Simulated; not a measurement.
# InAs: a line through a two-coordinate scan, part 2 of 2

One line of a two-coordinate grid on InAs (F-43m, No. 216; 2 atoms in the cell): normal strain along x is varied, at normal strain along y = 2.67 %.

DFT PBEsol, scalar-relativistic, plane waves, PAW.

## Step 8: A look at that input

The COD entry's cell or inner coordinates are ideal or old and differ from later refinements, so a difference from it is no clean test against experiment.

The program finished normally, with warnings (pseudo functional mismatch). It gives a pressure of 14 GPa, far from the sound run.

The suspect setting: total_charge is -6. The net charge is not the one intended, so the run treats another number of electrons.

The way back: delete total_charge (the default then holds).

| run | ending | energy change | pressure (GPa) | gap (eV) | force (eV/Å) | cycles | time |
| --- | --- | --- | --- | --- | --- | --- | --- |
| step 6 | converged | - | -2.0 | 0.00 | 0.00 | 7 | 45 s |
| altered | converged | not comparable | 13.8 | 0.00 | 0.00 | 12 | 1.9 min |

Total energies don't compare across a change of charge; the pressure goes from -2.0 to 13.8 GPa. A charged periodic cell is neutralised by a uniform background, so its energy and pressure also depend on the cell's size. Cost: 12 SCF cycles against 7, 1.9 min against 45 s.

## Step 9: The run at (2.67 %, 2.67 %)

The input, input.yaml:

```yaml
crystal:
  lattice:
    - [0.0, 3.0439335352, 3.1252065606]
    - [3.1252065606, 0.0, 3.1252065606]
    - [3.1252065606, 3.0439335352, 0.0]
  atoms:
    - { symbol: In, position: [0.0, 0.0, 0.0] }
    - { symbol: As, position: [0.75, 0.75, 0.75] }
basis:
  ecutwfc: 420
kpoints:
  mp_grid: { grid: [12, 12, 12] }
hamiltonian:
  xc: pbesol
  pseudopotentials: { kind: paw, paw: { folder: soft_1 } }
scf:
  occupations: { method: gaussian, width: 0.15 }
output:
  forces: true
  stress: true
  eigenvalues: true
  write_density: true
  write_potential: true
  elf: true
  volumetric_format: npy
```

Run with:

```console
> dft run input.yaml --threads 1 --pin off --max-ram 2048MiB --backend cpu --events-out ev --progress --plain --runs-dir out
```

Standard output:

```text
Warning: <dir> the record states the generating functional pbe (its physics header spells it `PBE`), which answers neither for hamiltonian.xc's functional nor for the pbesol family's — results may be inconsistent (PPs are generated against a specific XC)
Warning: <dir> the record states the generating functional pbe (its physics header spells it `PBE`), which answers neither for hamiltonian.xc's functional nor for the pbesol family's — results may be inconsistent (PPs are generated against a specific XC)
Warning: RAYON_NUM_THREADS=1 ignored (pool sized by the plan → 1); use --threads N
Engine: dft, aarch64-unknown-linux-gnu
Pseudopotentials: kind: paw
Pseudopotential: In, paw, valence charge 13, recommended cutoff 420 eV (normal), <dir>
Pseudopotential: As, paw, valence charge 15, recommended cutoff 420 eV (normal), <dir>
Functional definition: PBEsol
  exchange = pbesol_x
  correlation = pbesol_c
Crystal: 2 atoms, lattice volume = 59.460 Å³
Basis set: ecut = 420 eV, 1187 PW (Γ), exchange–correlation on 60×60×60 points (8 copies of the dense FFT grid, shifted against one another)
Bands: 18, of which v1, the nominal top of the filled ones, is band 14 counted from 1 (13 counted from 0)
Symmetry: 8 space group operations
Space group: I-4m2 (ITA 119), of the structure as read, at distance tolerance 3.9e-5 Å
k-points: 163 of 1728 (time reversal used)
Non-local potential: In, projectors of the file, l = 0: 2, l = 1: 2, l = 2: 2, l = 3: 1
Non-local potential: As, projectors of the file, l = 0: 2, l = 1: 2, l = 2: 3, l = 3: 1
PAW form: soft (Blöchl's): semilocal exchange-correlation on the pseudo side does not see the compensation charge
PAW frozen core: In, regenerated for the run's functional, and the local potential with it (the file was generated under x = pbe(κ = 0.804, μ = 0.2195149727645171), c = pbe(β = 0.06672455060314922))
PAW frozen core: As, regenerated for the run's functional, and the local potential with it (the file was generated under x = pbe(κ = 0.804, μ = 0.2195149727645171), c = pbe(β = 0.06672455060314922))
PAW one-centre angular grid: In, 590 points (default); XC on 64 Gauss nodes
PAW one-centre angular grid: As, 590 points (default); XC on 64 Gauss nodes
Initial density: superposition of atomic densities (chi_scale 0.1, normalization cell, long waves kept (reshape's long-wave potential 0.00 eV rms))
Initial wavefunctions: pseudopotential atomic-orbital guess
Functional: x = pbesol(κ = 0.804, μ = 0.12345679012345678), c = pbesol(β = 0.046)
SCF iter   1: F=—  HF=-10338.951909 eV  |F-HF|=—  |Δ(HF+E_count)|=         —  Δρ=2.67e-2  dr2=3.37e-1  ethr=3.10e-3  ⟨swp⟩=5.6  Hψ=14852  notcnv=0
preconditioner: auto → none  [insulator: Δε(μ)=0.546 eV  Ē_g=14.375 eV  σ=0.150 eV  W_gap=0.73  n_scr=14 (ndim 8)  ℏωp=20.4 eV  f_vac=0.021  D(μ)=0.02/eV (n_scr^D=0)  ε∞_Penn≈3.0]
SCF iter   2: F=—  HF=-10338.880453 eV  |F-HF|=—  |Δ(HF+E_count)|=   7.15e-2  Δρ=1.20e-2  dr2=6.29e-2  ethr=1.20e-3  ⟨swp⟩=2.0  Hψ=4884  notcnv=0
SCF iter   3: F=—  HF=-10338.868515 eV  |F-HF|=—  |Δ(HF+E_count)|=   1.19e-2  Δρ=1.42e-3  dr2=2.65e-3  ethr=2.25e-4  ⟨swp⟩=2.0  Hψ=4246  notcnv=0
SCF iter   4: F=—  HF=-10338.867701 eV  |F-HF|=—  |Δ(HF+E_count)|=   8.14e-4  Δρ=5.23e-4  dr2=1.15e-4  ethr=9.48e-6  ⟨swp⟩=2.0  Hψ=5217  notcnv=0
SCF iter   5: F=—  HF=-10338.867686 eV  |F-HF|=—  |Δ(HF+E_count)|=   1.44e-5  Δρ=1.78e-4  dr2=7.72e-6  ethr=4.11e-7  ⟨swp⟩=2.0  Hψ=5216  notcnv=0
SCF iter   6: F=—  HF=-10338.867694 eV  |F-HF|=—  |Δ(HF+E_count)|=   7.37e-6  Δρ=2.88e-5  dr2=2.47e-7  ethr=2.76e-8  ⟨swp⟩=2.0  Hψ=3580  notcnv=0
SCF iter   7: F=-10338.867694 eV  HF=-10338.867694 eV  |F-HF|=1.81e-8  |Δ(HF+E_count)|=   1.30e-7  Δρ=6.64e-6  dr2=1.92e-8  ethr=3.57e-10  ⟨swp⟩=9.1  Hψ=21439  notcnv=0
SCF 1 converged in 7 iterations: F = -10338.867694 eV  dr2 = 1.92e-8
SCF converged after 7 iterations
Free energy (F): -10338.867694 eV
Harris-Foulkes:  -10338.867694 eV  (|F-HF|=1.81e-8)
Internal energy: -10338.867451 eV  (E = F + TS)
E sigma→0 (E₀):  -10338.867572 eV
Entropy (-TS):   -0.000243 eV (-0.122 meV/atom)
Fermi energy:    6.751514 eV
--- Per-component energies (eV) ---
  E_band       = -342.856331
  E_kinetic    = 315.000138
  E_local      = -3575.909252  (includes V_loc(G=0)·N_el)
  E_nonlocal   = -63.491329
  E_hartree    = 1767.267360
  E_xc         = -210.668447
  E_vxc        = -162.067196  (∫ρ·V_xc dr)
  E_paw        = -6109.388208  (= ΣΔE_a)
  E_vpaw       = -390.928103  (= ΣTr[D̂ρ^β])
  E_aug_tail   = 0.000147  (compensation charges beyond the density's cutoff)
  E_ewald      = -2462.880193
  E_core_change = 1.202334  (= ΣΔE_core)
  E_smearing   = -0.000243  (= −TS)
  E_closure    = -0.000000  (closes the sum)
  Σ components = -10338.867694   (vs F -10338.867694, Δ=0.00e0)
--- Forces (eV/Å), atoms counted from 1 ---
  atom   1  In    -0.00000000    -0.00000000     0.00000000
  atom   2  As     0.00000000     0.00000000     0.00000000
  max |Σ_I F_I| component: 1.34e-16 eV/Å
--- Stress (GPa, compression-positive) ---
       -2.901590      -0.000000       0.000000
       -0.000000      -2.018591      -0.000000
        0.000000      -0.000000      -2.901590
  P = ⅓ Tr σ = -2.6073 GPa (-26.073 kbar)
--- Band table (eV; the first three rows and the last of 163) ---
  k-point 0: bands = ["-28.3407", "-28.3382", "-28.3382", "-28.3346", "-28.3317", "-7.5926", "-7.5926", "-7.5847", "-7.4918", "-7.4879", "-4.8316", "5.9577", "6.5727", "6.5727", "6.6885", "10.4101", "10.4636", "10.4636"]
  k-point 1: bands = ["-28.3407", "-28.3382", "-28.3381", "-28.3346", "-28.3317", "-7.5978", "-7.5904", "-7.5843", "-7.4920", "-7.4879", "-4.7678", "5.1682", "6.4880", "6.5706", "7.1873", "10.4227", "10.5737", "10.5842"]
  k-point 2: bands = ["-28.3406", "-28.3381", "-28.3381", "-28.3346", "-28.3317", "-7.6155", "-7.5848", "-7.5796", "-7.4922", "-7.4874", "-4.5836", "4.0681", "6.2805", "6.3820", "7.5895", "10.6795", "10.8565", "10.8958"]
  k-point 162: bands = ["-28.3410", "-28.3377", "-28.3377", "-28.3343", "-28.3318", "-7.7352", "-7.5274", "-7.5274", "-7.5234", "-7.4683", "-3.0569", "1.1324", "4.4174", "4.4174", "8.1017", "8.4358", "15.3341", "15.3341"]
```

Run time: 35 s. Hardware: 1 thread of Arm Neoverse N1, shared host; peak memory 0.44 GiB.

Axes a, b and c in the maps are those of this run's conventional cell (a, b, c = 4.420, 4.420, 6.088 Å).

Density in a lattice plane of the grid's cell (edges 4.42 and 6.09 Å, at 0.000 of the third edge), which holds In and As.

Ten even steps from ' ' (0.01 e/Å³) to '@' (41.47 e/Å³):
```
....                              ..
                                    
                                    
                                    
                                    
                                    
                                    
                                    
                                    
                                    
                                    
                                    
                                    
                --++--              
              ..**@@**..            
                --++--              
                                    
                                    
....                              ..
::::..                          ..::
```
Columns run along the first of these edges and rows up along the second, over one cell in 18 and 20 even steps from the bottom left corner. Atoms in the plane (fractional): In at (0.00, 0.00), As at (0.50, 0.25).

ELF in the same plane.

Values, 12 rows by 8 columns:
```
0.07 0.23 0.24 0.18 0.12 0.18 0.24 0.23
0.24 0.23 0.20 0.07 0.02 0.07 0.20 0.23
0.21 0.18 0.08 0.02 0.01 0.02 0.08 0.18
0.07 0.05 0.03 0.02 0.02 0.02 0.03 0.05
0.02 0.02 0.03 0.08 0.12 0.08 0.03 0.02
0.01 0.02 0.12 0.36 0.48 0.36 0.12 0.02
0.02 0.09 0.40 0.62 0.66 0.62 0.40 0.09
0.07 0.24 0.58 0.57 0.32 0.57 0.58 0.24
0.21 0.39 0.69 0.39 0.11 0.39 0.69 0.39
0.24 0.25 0.69 0.63 0.32 0.63 0.68 0.25
0.07 0.20 0.37 0.71 0.66 0.71 0.37 0.20
0.01 0.10 0.24 0.43 0.48 0.43 0.24 0.10
```
Columns run along the first of these edges and rows up along the second, over one cell in 8 and 12 even steps from the bottom left corner. Atoms in the plane (fractional): In at (0.00, 0.00), As at (0.50, 0.25).

Both are smooth fields of the valence electrons: close to the nuclei they are not physical.

Outside the cores ELF peaks at 0.75 on the As–In line, 1.1 Å from As.

On the map this point reads 14.5 meV/atom.

## Step 10: Results

The summary covers parts 1 to 2.

```
normal strain along x (%)  step  energy (meV/atom)  slope (meV/atom per %)  pressure (GPa)
                    −4.00     3                7.6                    −3.4            0.75
                    −2.67     –                4.3                    −1.6           −0.01
                    −1.33     4                3.4                     0.2           −0.73
                     0.00     5                4.9                     1.9           −1.40
                     1.33     6                8.6                     3.6           −2.02
                     2.67     9               14.5                     5.2           −2.61
                     4.00     –               22.6                     6.8           −3.15
```

Energies count from the relaxed crystal. Rows without a step come from runs not printed here or follow by symmetry. Slopes come from the forces (and the stress, where the cell changes), not from differences of energies.

| run | outcome |
| --- | --- |
| step 7, run with total_charge -6 (against step 6) | converged, 12 SCF cycles; not a sound result |

What this shows: The lowest point of the line is at −1.33 %, 3.4 meV/atom from the zero. A fit to energies and slopes at the lowest point and its two neighbours puts the minimum at −1.502 %, with a curvature of about 1.3 meV/atom per %². Divided by the reference volume, that is a stiffness of about 75 GPa for this pattern of strain. The highest point computed, at 4.00 %, lies 19.1 meV/atom above the lowest. This is one cut through a surface in two coordinates; the map's lowest point lies off it.
